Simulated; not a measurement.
# CoReO4: one candidate structure

Where does CoReO4 go from the start given, structure listed in a database for this formula (Cmmm, No. 65)?

Program: an electronic-structure code. Level of theory: DFT PBE, scalar-relativistic, plane waves, PAW. These are calculated values, not measurements.

## (1) The system as given

The structure is orthorhombic, space group Cmmm (No. 65). Conventional cell: a = 6.347 Å, b = 6.653 Å, c = 2.869 Å, α = 90.00°, β = 90.00°, γ = 90.00°. Co (site symmetry mmm) has 6 O at 1.92 to 1.93 Å in its first shell of neighbours. Re (site symmetry mmm) has 6 O at 1.89 to 2.00 Å in its first shell of neighbours. O (site symmetry m2m) is surrounded by 1 Co at 1.93 Å and 2 Re at 2.00 Å. O (site symmetry 2mm) has 1 Re at 1.89 Å and 2 Co at 1.92 Å in its first shell of neighbours.

Structure file:

```cif
data_structure
_symmetry_space_group_name_H-M 'P 1'
_symmetry_Int_Tables_number 1
_cell_length_a 4.5976
_cell_length_b 4.5976
_cell_length_c 2.8687
_cell_angle_alpha 90.000
_cell_angle_beta 90.000
_cell_angle_gamma 92.701
_cell_volume 60.57
loop_
_atom_site_label
_atom_site_type_symbol
_atom_site_fract_x
_atom_site_fract_y
_atom_site_fract_z
_atom_site_occupancy
Co1 Co 0.00000 0.00000 0.00000 1
Re1 Re 0.50000 0.50000 0.50000 1
O1 O 0.71010 0.28990 0.00000 1
O2 O 0.20227 0.20227 0.50000 1
O3 O 0.28990 0.71010 0.00000 1
O4 O 0.79773 0.79773 0.50000 1
```

## (2) A first look at the start

Contents of input.yaml:

```yaml
crystal:
  lattice:
    - [3.173443, -3.326694, 0.0]
    - [3.173443, 3.326694, 0.0]
    - [0.0, 0.0, 2.868665]
  atoms:
    - { symbol: Co, position: [0.0, 0.0, 0.0], spin: 3.0 }
    - { symbol: Re, position: [0.5, 0.5, 0.5], spin: 1.0 }
    - { symbol: O, position: [0.710104, 0.289896, 0.0] }
    - { symbol: O, position: [0.202269, 0.202269, 0.5] }
    - { symbol: O, position: [0.289896, 0.710104, 0.0] }
    - { symbol: O, position: [0.797731, 0.797731, 0.5] }
basis:
  ecutwfc: 420
kpoints:
  mp_grid: { grid: [4, 4, 6] }
hamiltonian:
  xc: pbe
scf:
  occupations: { method: gaussian, width: 0.1 }
  lower_state_search: "off"
output:
  forces: true
  stress: true
  eigenvalues: true
  populations: true
magnetization:
  spin_polarized: true
```

On the command line:

```sh
$ dft run input.yaml --threads 1 --pin off --max-ram 2560MiB --backend cpu --events-out ev --progress --plain --runs-dir out
```

The log of the run, shortened:

```text
Warning: RAYON_NUM_THREADS=1 ignored (pool sized by the plan → 1); use --threads N
[...]
Pseudopotentials: kind: paw
Pseudopotential: Co, paw, valence charge 17, recommended cutoff 420 eV (normal), Co.paw
Pseudopotential: Re, paw, valence charge 15, recommended cutoff 420 eV (normal), Re.paw
Pseudopotential: O, paw, valence charge 6, recommended cutoff 420 eV (normal), O.paw
Functional definition: PBE
[...]
Crystal: 6 atoms, lattice volume = 60.569 Å³
Basis set: ecut = 420 eV, 1177 PW (Γ), exchange–correlation on 64×64×40 points (8 copies of the dense FFT grid, shifted against one another)
Bands: 36, of which v1, the nominal top of the filled ones, is band 28 counted from 1 (27 counted from 0)
Symmetry: 8 space group operations
Space group: Cmmm (ITA 65), of the structure as read, at distance tolerance 3.9e-5 Å
Magnetic group: BNS 65.481 (UNI 579), of the structure as read, at distance tolerance 3.9e-5 Å
k-points: 28 of 96
[...]
Starting moments: Σ|m| = 4 μB on 2 of 6 sites
[...]
SCF iter   1: F=—  HF=-18267.805609 eV  |F-HF|=—  |Δ(HF+E_count)|=         —  Δρ=2.75e-1 (↑8.01e-2 ↓2.75e-1)  dr2=7.10e1  dr2_m=7.18e0  M=1.704 μB ∫|m|=1.718 μB  β_m=0.30  ethr=3.10e-3  ⟨swp⟩=5.5  Hψ=7496  notcnv=0
[...]
spin=Collinear: Kerker preconditioning applied to the charge; magnetization (m = ρ↑ − ρ↓) channel mixes plain (no charge-response kernel on spin).
[...]
SCF converged after 29 iterations
Magnetization: 0.2543 μB (28.1271 up, 27.8729 down)
Absolute magnetization: 0.2680 μB (∫|ρ↑−ρ↓|, with the PAW one-centre terms)
Spin contamination: 0.0008 ħ² per cell (⟨S²⟩ above its minimum at these occupations)
Per-site moments (μB) at R_I (Å): [(0.11777018626280773, 0.7940380071812385), (0.052661623702732516, 0.7794866952122249), (0.013889923422592132, 0.7956261091547999), (-0.0020655869452967835, 0.7794866952122249), (0.013889923422592161, 0.7956261091547999), (-0.0020655869452969235, [...]
Free energy (F): -18262.021813 eV
[...]
E sigma→0 (E₀):  -18262.013172 eV
Entropy (-TS):   -0.017282 eV (-2.880 meV/atom)
Fermi energy:    12.474656 eV
[...]
--- Forces (eV/Å), atoms counted from 1 ---
  atom   1  Co     0.00000000     0.00000000     0.00000000
  atom   2  Re    -0.00000000     0.00000000     0.00000000
  atom   3  O      0.00000000     0.24174416     0.00000000
  atom   4  O      0.01353937     0.00000000     0.00000000
  atom   5  O      0.00000000    -0.24174416     0.00000000
  atom   6  O     -0.01353937     0.00000000     0.00000000
[...]
--- Stress (GPa, compression-positive) ---
       -3.519179       0.000000       0.000000
        0.000000      -4.641035       0.000000
        0.000000       0.000000      -3.741478
  P = ⅓ Tr σ = -3.9672 GPa (-39.672 kbar)
--- Band table (eV; the first three rows and the last of 56) ---
[...]
--- Löwdin populations: 6 sites ---
  site symbol       q [e]    m [muB]
     0     Co     15.9097     0.1217
     1     Re     13.3940     0.0985
     2      O      6.6187     0.0178
     3      O      6.6139    -0.0021
     4      O      6.6187     0.0178
     5      O      6.6139    -0.0021
  spilling = 0.004128 (of n_electrons = 56.000000)
```

Wall time 20 s (1 thread of Arm Neoverse V1, shared host); peak memory 0.39 GiB.

Site by site:

```csv
atom,moment in the atom's sphere (μB),Löwdin electrons
Co1,0.12,15.91
Re2,0.05,13.39
O3,0.01,6.62
O4,0.00,6.61
O5,0.01,6.62
O6,0.00,6.61
```

The Löwdin counts miss 0.23 of the 56 electrons, which the atomic orbitals do not span, so they are no charges.

Read-out: pressure -4.0 GPa, largest force 0.24 eV/Å, gap on this mesh none (metal). By this gap the next run takes a mesh of 8×8×14.

## (3) Relaxing cell and atoms

Contents of input.yaml:

```yaml
crystal:
  lattice:
    - [3.173443, -3.326694, 0.0]
    - [3.173443, 3.326694, 0.0]
    - [0.0, 0.0, 2.868665]
  atoms:
    - { symbol: Co, position: [0.0, 0.0, 0.0], spin: 0.13 }
    - { symbol: Re, position: [0.5, 0.5, 0.5] }
    - { symbol: O, position: [0.710104, 0.289896, 0.0] }
    - { symbol: O, position: [0.202269, 0.202269, 0.5] }
    - { symbol: O, position: [0.289896, 0.710104, 0.0] }
    - { symbol: O, position: [0.797731, 0.797731, 0.5] }
basis:
  ecutwfc: 420
kpoints:
  mp_grid: { grid: [8, 8, 14] }
hamiltonian:
  xc: pbe
scf:
  occupations: { method: gaussian, width: 0.1 }
output:
  forces: true
  stress: true
  eigenvalues: true
  populations: true
magnetization:
  spin_polarized: true
relax:
  adjacent_minimum: "off"
  f_tol: 0.01
  max_steps: 80
  cell: { stress_tol: 0.05 }
```

On the command line:

```sh
$ dft run input.yaml --threads 1 --pin off --max-ram 2560MiB --backend cpu --events-out ev --progress --plain --runs-dir out
```

The log of the run:

```text
Warning: RAYON_NUM_THREADS=1 ignored (pool sized by the plan → 1); use --threads N
Engine: dft, aarch64-unknown-linux-gnu
[... 5 set-up lines as earlier in the session ...]
  parameter kappa = 0.804
  parameter beta = 0.06672455060314922
  exchange = pbe_x(kappa = kappa, mu = beta*pi^2/3)
  correlation = pbe_c(beta = beta)
Crystal: 6 atoms, lattice volume = 60.569 Å³
Basis set: ecut = 420 eV, 1177 PW (Γ), exchange–correlation on 64×64×40 points (8 copies of the dense FFT grid, shifted against one another)
Bands: 35, of which v1, the nominal top of the filled ones, is band 28 counted from 1 (27 counted from 0)
[... 2 set-up lines as earlier in the session ...]
Magnetic group: BNS 65.481 (UNI 579), of the structure as read, at distance tolerance 3.9e-5 Å
k-points: 168 of 896
Non-local potential: Co, projectors of the file, l = 0: 3, l = 1: 2, l = 2: 3, l = 3: 1
Non-local potential: Re, projectors of the file, l = 0: 3, l = 1: 2, l = 2: 2, l = 3: 1
Non-local potential: O, projectors of the file, l = 0: 2, l = 1: 2, l = 2: 1
PAW form: soft (Blöchl's): semilocal exchange-correlation on the pseudo side does not see the compensation charge
PAW one-centre angular grid: Co, 590 points (default); XC on 64 Gauss nodes
PAW one-centre angular grid: Re, 590 points (default); XC on 64 Gauss nodes
PAW one-centre angular grid: O, 110 points (default); XC on 64 Gauss nodes
Initial density: superposition of atomic densities (chi_scale 0.1, normalization cell, long waves kept (reshape's long-wave potential 0.00 eV rms))
Starting moments: Σ|m| = 0.13 μB on 1 of 6 sites
Initial wavefunctions: pseudopotential atomic-orbital guess
Functional: x = pbe(κ = 0.804, μ = 0.2195149727645171), c = pbe(β = 0.06672455060314922)
SCF iter   1: F=—  HF=-18260.261560 eV  |F-HF|=—  |Δ(HF+E_count)|=         —  Δρ=8.00e-2 (↑8.00e-2 ↓7.69e-2)  dr2=1.41e1  dr2_m=6.82e-3  M=0.172 μB ∫|m|=0.179 μB  β_m=0.30  ethr=3.10e-3  ⟨swp⟩=5.6  Hψ=43776  notcnv=0
Mixer restart at iter 1: flushing history
preconditioner: auto → Kerker (q_TF=auto, 2.693 Å⁻¹)  [metal: Δε(μ)=0.006 eV  Ē_g=10.708 eV  σ=0.100 eV  W_gap=0.03  n_scr=18 (ndim 8)  ℏωp=30.2 eV  f_vac=0.000  D(μ)=3.33/eV (n_scr^D=38)]
spin=Collinear: Kerker preconditioning applied to the charge; magnetization (m = ρ↑ − ρ↓) channel mixes plain (no charge-response kernel on spin).
SCF iter   2: F=—  HF=-18261.776264 eV  |F-HF|=—  |Δ(HF+E_count)|=    1.51e0  Δρ=3.35e-2 (↑3.18e-2 ↓3.35e-2)  dr2=2.17e0  dr2_m=3.06e-3  M=0.093 μB ∫|m|=0.124 μB  β_m=0.36  ethr=3.10e-3  ⟨swp⟩=2.5  Hψ=26056  notcnv=0  defer=406
SCF iter   3: F=—  HF=-18262.018137 eV  |F-HF|=—  |Δ(HF+E_count)|=   2.42e-1  Δρ=2.09e-2 (↑1.98e-2 ↓2.09e-2)  dr2=1.06e0  dr2_m=2.12e-3  M=0.079 μB ∫|m|=0.111 μB  β_m=0.54  ethr=3.10e-3  ⟨swp⟩=2.0  Hψ=15142  notcnv=0  defer=400
SCF iter   4: F=—  HF=-18261.944089 eV  |F-HF|=—  |Δ(HF+E_count)|=   7.40e-2  Δρ=1.39e-2 (↑1.39e-2 ↓1.14e-2)  dr2=1.95e-1  dr2_m=1.22e-3  M=0.048 μB ∫|m|=0.077 μB  β_m=0.77  ethr=1.90e-3  ⟨swp⟩=2.1  Hψ=18614  notcnv=0  defer=416
SCF iter   5: F=—  HF=-18262.043024 eV  |F-HF|=—  |Δ(HF+E_count)|=         —  Δρ=8.89e-3 (↑8.89e-3 ↓5.55e-3)  dr2=1.17e-1  dr2_m=3.68e-3  M=0.019 μB ∫|m|=0.032 μB  β_m=0.77  ethr=3.49e-4  ⟨swp⟩=2.0  Hψ=25801  notcnv=0  defer=423
Mixer restart at iter 5: flushing history
SCF iter   6: F=—  HF=-18262.049511 eV  |F-HF|=—  |Δ(HF+E_count)|=   6.49e-3  Δρ=8.33e-3 (↑6.67e-3 ↓8.33e-3)  dr2=1.19e-1  dr2_m=6.07e-4  M=0.014 μB ∫|m|=0.022 μB  β_m=0.59  ethr=2.09e-4  ⟨swp⟩=2.0  Hψ=23097  notcnv=0  defer=423
SCF iter   7: F=—  HF=-18262.035541 eV  |F-HF|=—  |Δ(HF+E_count)|=   1.40e-2  Δρ=1.73e-3 (↑1.73e-3 ↓1.27e-3)  dr2=4.00e-3  dr2_m=6.06e-4  M=0.011 μB ∫|m|=0.017 μB  β_m=0.76  ethr=2.09e-4  ⟨swp⟩=2.0  Hψ=17502  notcnv=0  defer=431
SCF iter   8: F=—  HF=-18262.036563 eV  |F-HF|=—  |Δ(HF+E_count)|=   1.02e-3  Δρ=1.72e-3 (↑9.55e-4 ↓1.72e-3)  dr2=3.62e-3  dr2_m=1.29e-4  M=0.006 μB ∫|m|=0.010 μB  β_m=0.76  ethr=7.14e-6  ⟨swp⟩=2.0  Hψ=17578  notcnv=0  defer=431
SCF iter   9: F=—  HF=-18262.036784 eV  |F-HF|=—  |Δ(HF+E_count)|=   2.21e-4  Δρ=4.75e-4 (↑4.47e-4 ↓4.75e-4)  dr2=7.58e-4  dr2_m=1.61e-6  M=0.002 μB ∫|m|=0.002 μB  β_m=0.87  ethr=6.47e-6  ⟨swp⟩=2.4  Hψ=15838  notcnv=0  defer=434
SCF iter  10: F=—  HF=-18262.036799 eV  |F-HF|=—  |Δ(HF+E_count)|=   1.52e-5  Δρ=4.66e-4 (↑3.85e-4 ↓4.66e-4)  dr2=3.00e-4  dr2_m=1.01e-6  M=0.000 μB ∫|m|=0.001 μB  β_m=0.94  ethr=1.35e-6  ⟨swp⟩=2.5  Hψ=18759  notcnv=0  defer=435
SCF iter  11: F=—  HF=-18262.036831 eV  |F-HF|=—  |Δ(HF+E_count)|=   3.19e-5  Δρ=1.58e-4 (↑1.55e-4 ↓1.58e-4)  dr2=4.21e-5  dr2_m=2.63e-8  M=0.000 μB ∫|m|=0.000 μB  β_m=0.96  ethr=5.36e-7  ⟨swp⟩=2.0  Hψ=12728  notcnv=0  defer=435
SCF iter  12: F=—  HF=-18262.036868 eV  |F-HF|=—  |Δ(HF+E_count)|=   3.73e-5  Δρ=3.15e-5 (↑3.15e-5 ↓3.14e-5)  dr2=2.13e-6  dr2_m=3.60e-9  M=0.000 μB ∫|m|=0.000 μB  β_m=0.79  ethr=7.52e-8  ⟨swp⟩=2.4  Hψ=20984  notcnv=0  defer=434
SCF iter  13: F=—  HF=-18262.036868 eV  |F-HF|=—  |Δ(HF+E_count)|=   1.76e-7  Δρ=1.84e-5 (↑1.84e-5 ↓1.49e-5)  dr2=5.55e-7  dr2_m=2.74e-9  M=-0.000 μB ∫|m|=0.000 μB  β_m=0.84  ethr=3.80e-9  ⟨swp⟩=2.0  Hψ=17287  notcnv=0  defer=434
SCF iter  14: F=—  HF=-18262.036868 eV  |F-HF|=—  |Δ(HF+E_count)|=   4.79e-8  Δρ=2.43e-6 (↑2.43e-6 ↓2.38e-6)  dr2=9.39e-9  dr2_m=5.45e-10  M=-0.000 μB ∫|m|=0.000 μB  β_m=0.88  ethr=9.92e-10  ⟨swp⟩=2.4  Hψ=15983  notcnv=0  defer=434
SCF iter  15: F=-18262.036868 eV  HF=-18262.036868 eV  |F-HF|=2.11e-10  |Δ(HF+E_count)|=   7.41e-9  Δρ=9.10e-7 (↑9.10e-7 ↓8.21e-7)  dr2=1.49e-9  dr2_m=2.02e-11  M=-0.000 μB ∫|m|=0.000 μB  ethr=1.68e-11  ⟨swp⟩=8.2  Hψ=43615  notcnv=0
WARN: the starting moments were not kept: the SCF closed with an absolute magnetisation of 1.1e-5 μB, where they sum to 0.13 μB in size (1 site). That is at most 0.1 of that sum. Measured as dr2_m measures the in/out step, that magnetisation stands 6.9e-11 eV from none, at or under the dr2_threshold of 1.0e-7 eV: it is no larger than a step whose dr2_m would equal this threshold. The system may hold no moment; this SCF shows only that its start led to no more than that. To try another start: raise the starting moments (crystal.atoms[].spin, magnetization.per_species, magnetization.initial_magnetization, or on a non-collinear deck that types none of these the spinor_matrix: blocks that start its atoms; where the total moment is fixed, keep their sum and leave initial_magnetization as it is; typed ones take the place of any that the run laid by itself, positive ones on a crystal's lanthanoids without a Hubbard term where scf.initial_density.shell_occupations: [] is typed) or, if the notice of its spin-set hold's release reads "site moments contracting" or "site moments show no strong build", lengthen the hold (scf.mixing.spin_hold: { on: { confirm: 4 } }). Each may lead to a state that holds a moment. A second SCF, from the converged charge density, with the starting moments and any scf.initial_density.shell_occupations laid on it anew, would have followed, and was not run: the deck does not ask for one (magnetization.retry_lost_moments is false, the default). To let it run, set magnetization.retry_lost_moments: true and run the deck again, where that key's refused combinations let it; where memory then withholds it, that run's warning says so.
SCF 1 converged in 15 iterations: F = -18262.036868 eV  dr2 = 1.49e-9
relax step   1: F+E_penalty+E_count = -18262.03686819 eV  Δ(F+E_penalty+E_count) = +0.000e0 eV  max|allowed force component| = 1.693e-1 eV/Å  Δτ_max = 0.0000 Å  P = -4.163 GPa  Ω = 60.569 Å³  (15 SCF iters, dr2 threshold 1.00e-7 eV, accepted)
[... from here on, the SCF cycles and remarks between the steps are left out ...]
relax step   2: F+E_penalty+E_count = -18262.05165882 eV  Δ(F+E_penalty+E_count) = -1.479e-2 eV  max|allowed force component| = 1.109e-1 eV/Å  Δτ_max = 0.0039 Å  P = -0.747 GPa  Ω = 59.879 Å³  energy of the carried Pulay correction = +3.741e-3 eV  (11 SCF iters, dr2 threshold 6.00e-7 eV, accepted)
relax step   3: F+E_penalty+E_count = -18262.05393550 eV  Δ(F+E_penalty+E_count) = -2.277e-3 eV  max|allowed force component| = 5.348e-2 eV/Å  Δτ_max = 0.0025 Å  P = -0.069 GPa  Ω = 59.680 Å³  energy of the carried Pulay correction = +4.829e-3 eV  (11 SCF iters, dr2 threshold 6.00e-7 eV, accepted)
relax step   4: F+E_penalty+E_count = -18262.05448139 eV  Δ(F+E_penalty+E_count) = -5.459e-4 eV  max|allowed force component| = 2.664e-3 eV/Å  Δτ_max = 0.0020 Å  P = +0.022 GPa  Ω = 59.617 Å³  energy of the carried Pulay correction = +5.176e-3 eV  (10 SCF iters, dr2 threshold 1.79e-7 eV, accepted)
relax step   5: F+E_penalty+E_count = -18262.04975192 eV  Δ(F+E_penalty+E_count) = +4.729e-3 eV  max|allowed force component| = 2.374e-3 eV/Å  Δτ_max = 0.0000 Å  P = -0.113 GPa  Ω = 59.617 Å³  stress off target by 1.46e-1 GPa  SCF on the basis re-selected at this cell (its energy is not comparable with the rows above)  (10 SCF iters)
relax step   6: F+E_penalty+E_count = -18262.04993341 eV  Δ(F+E_penalty+E_count) = -1.815e-4 eV  max|allowed force component| = 1.996e-4 eV/Å  Δτ_max = 0.0004 Å  P = +0.002 GPa  Ω = 59.586 Å³  energy of the carried Pulay correction = +1.686e-4 eV  (8 SCF iters, dr2 threshold 5.35e-8 eV, accepted)
relax step   7: F+E_penalty+E_count = -18262.04974409 eV  Δ(F+E_penalty+E_count) = +1.893e-4 eV  max|allowed force component| = 9.626e-5 eV/Å  Δτ_max = 0.0000 Å  P = -0.000 GPa  Ω = 59.586 Å³  stress off target by 8.42e-3 GPa  SCF on the basis re-selected at this cell (its energy is not comparable with the rows above)  (8 SCF iters)
basis re-selected at this cell: Δ(F+E_penalty+E_count) = +1.893e-4 eV, ΔP = -0.002 GPa vs the last step (what re-selecting the basis moved, of the pressure what is left beyond the Pulay correction that the steps carried, after the strain that the cell walked since its last selection, with what the two solves' SCF thresholds leave and, on support functions, any second-order correction that the steps lacked; it is no measure of the basis error at this ecutwfc). This SCF's stress stands 8.42e-3 GPa from its target on what of the cell is left free (relax.cell.stress_tol is 5.00e-2 GPa) and its largest allowed force component is 9.63e-5 eV/Å (relax.f_tol is 1.00e-2 eV/Å): within both
SCF converged after 8 iterations
Magnetization: 0.0000 μB (28.0000 up, 28.0000 down)
Absolute magnetization: 0.0000 μB (∫|ρ↑−ρ↓|, with the PAW one-centre terms)
Spin contamination: 0.0000 ħ² per cell (⟨S²⟩ above its minimum at these occupations)
Per-site moments (μB) at R_I (Å): [(-5.0637320913991037e-11, 0.7892817949343433), (5.554114061703187e-10, 0.7772168436379429), (1.8933114539695357e-10, 0.7898625490049654), (-1.427561294953906e-10, 0.7772168436379429), (1.893311935294554e-10, 0.7898625490049654), (-1.427560700702054e-10, 0.777216843637943)]
Free energy (F): -18262.049744 eV
Harris-Foulkes:  -18262.049744 eV  (|F-HF|=1.82e-11)
Internal energy: -18262.039570 eV  (E = F + TS)
E sigma→0 (E₀):  -18262.044657 eV
Entropy (-TS):   -0.010174 eV (-1.696 meV/atom)
Fermi energy:    12.895281 eV
--- Per-component energies (eV) ---
  E_band       = -545.551460
  E_kinetic    = 1685.823723
  E_local      = -6065.545018  (includes V_loc(G=0)·N_el)
  E_nonlocal   = 693.732676
  E_hartree    = 2392.975720
  E_xc         = -853.393452
  E_vxc        = -879.679454  (∫ρ·V_xc dr)
  E_paw        = -10801.813412  (= ΣΔE_a)
  E_vpaw       = -765.844233  (= ΣTr[D̂ρ^β])
  E_aug_tail   = 0.009706  (compensation charges beyond the density's cutoff)
  E_ewald      = -5313.829513
  E_smearing   = -0.010174  (= −TS)
  E_closure    = 0.000000  (closes the sum)
  Σ components = -18262.049744   (vs F -18262.049744, Δ=0.00e0)
--- Forces (eV/Å), atoms counted from 1 ---
  atom   1  Co     0.00000000     0.00000000     0.00000000
  atom   2  Re    -0.00000000     0.00000000     0.00000000
  atom   3  O      0.00000000    -0.00009626     0.00000000
  atom   4  O      0.00001732     0.00000000     0.00000000
  atom   5  O      0.00000000     0.00009626     0.00000000
  atom   6  O     -0.00001732     0.00000000     0.00000000
  max |Σ_I F_I| component: 1.36e-20 eV/Å
--- Stress (GPa, compression-positive) ---
        0.008418       0.000000       0.000000
        0.000000      -0.006297       0.000000
        0.000000       0.000000      -0.003178
  P = ⅓ Tr σ = -0.0004 GPa (-0.004 kbar)
--- Band table (eV; the first three rows and the last of 336) ---
  k-point 0 ↑: bands = ["-82.6213", "-69.0967", "-45.9036", "-45.8950", "-45.8836", "-31.1135", "-30.9459", "-30.7100", "-8.0701", "-6.5893", "-5.9970", "-5.8008", "3.6985", "4.5296", "5.1789", "6.1563", "7.0890", "7.3885", "8.3061", "8.6927", "10.0911", "10.2987", "10.3297", "10.4942", "10.9442", "11.1725", "11.5254", "11.5268", "11.9448", "13.5268", "14.7431", "15.6041", "17.7512", "17.9905", "19.6100"]
[... 3 lines left out ...]
--- Relaxed structure (5 steps of the walk, 5 accepted, 2 SCFs on fresh bases) ---
  F+E_penalty+E_count = -18262.04974409 eV   max|allowed force component| = 9.626e-5 eV/Å   (the final SCF, on the basis selected at the relaxed cell)
  cell:  # Å, volume = 59.5861 Å³
    - [3.158195804981183, -3.304044781118395, 0.0]
    - [3.158195804981183, 3.304044781118395, 0.0]
    - [0.0, 0.0, 2.855154905429119]
  atoms:
    - { symbol: Co, position: [0.0, 0.0, 0.0] }
    - { symbol: Re, position: [0.5, 0.5, 0.49999999999999994] }
    - { symbol: O, position: [0.710231182161831, 0.289768817838169, 0.0] }
    - { symbol: O, position: [0.20170278197901068, 0.20170278197901068, 0.49999999999999994] }
    - { symbol: O, position: [0.289768817838169, 0.710231182161831, 0.0] }
    - { symbol: O, position: [0.7982972180209893, 0.7982972180209893, 0.49999999999999994] }
--- Löwdin populations: 6 sites ---
  site symbol       q [e]    m [muB]
     0     Co     15.9134    -0.0000
     1     Re     13.3961     0.0000
     2      O      6.6181     0.0000
     3      O      6.6113    -0.0000
     4      O      6.6181     0.0000
     5      O      6.6113    -0.0000
  spilling = 0.004135 (of n_electrons = 56.000000)
```

It took 6.6 min on 1 thread of Arm Neoverse V1, shared host; peak memory 0.75 GiB.

Step by step:

| step | energy from step 1 (eV/cell) | largest force component (eV/Å) | pressure (GPa) | volume (Å³) |
| --- | --- | --- | --- | --- |
| 1 | 0.0000 | 0.1693 | -4.16 | 60.57 |
| 2 | -0.0148 | 0.1109 | -0.75 | 59.88 |
| 3 | -0.0171 | 0.0535 | -0.07 | 59.68 |
| 4 | -0.0176 | 0.0027 | 0.02 | 59.62 |
| 5 | -0.0129 | 0.0024 | -0.11 | 59.62 |
| 6 | -0.0131 | 0.0002 | 0.00 | 59.59 |
| 7 | -0.0129 | 0.0001 | 0.00 | 59.59 |

Step 1 is the start. Steps 5, 7 each repeat the geometry before them on a plane-wave basis chosen anew, so the energy can jump there without any move.

Lengths and angles in the start's conventional setting:

|  | before | after | change |
| --- | --- | --- | --- |
| a (Å) | 6.347 | 6.316 | -0.5 % |
| b (Å) | 6.653 | 6.608 | -0.7 % |
| c (Å) | 2.869 | 2.855 | -0.5 % |
| volume (Å³/atom) | 10.09 | 9.93 | -1.6 % |
| shortest distance (Å) | 1.890 | 1.884 | -0.3 % |
| space group (0.01 Å) | Cmmm | Cmmm | same |

Forces and stress were held to the start's 8 operations: a distortion of lower symmetry was not tested.

By site:

```csv
atom,Löwdin electrons
Co1,15.91
Re2,13.40
O3,6.62
O4,6.61
O5,6.62
O6,6.61
```

The Löwdin counts miss 0.23 of the 56 electrons, which the atomic orbitals do not span, so they are no charges.

(Continued in part 2 of 2.)
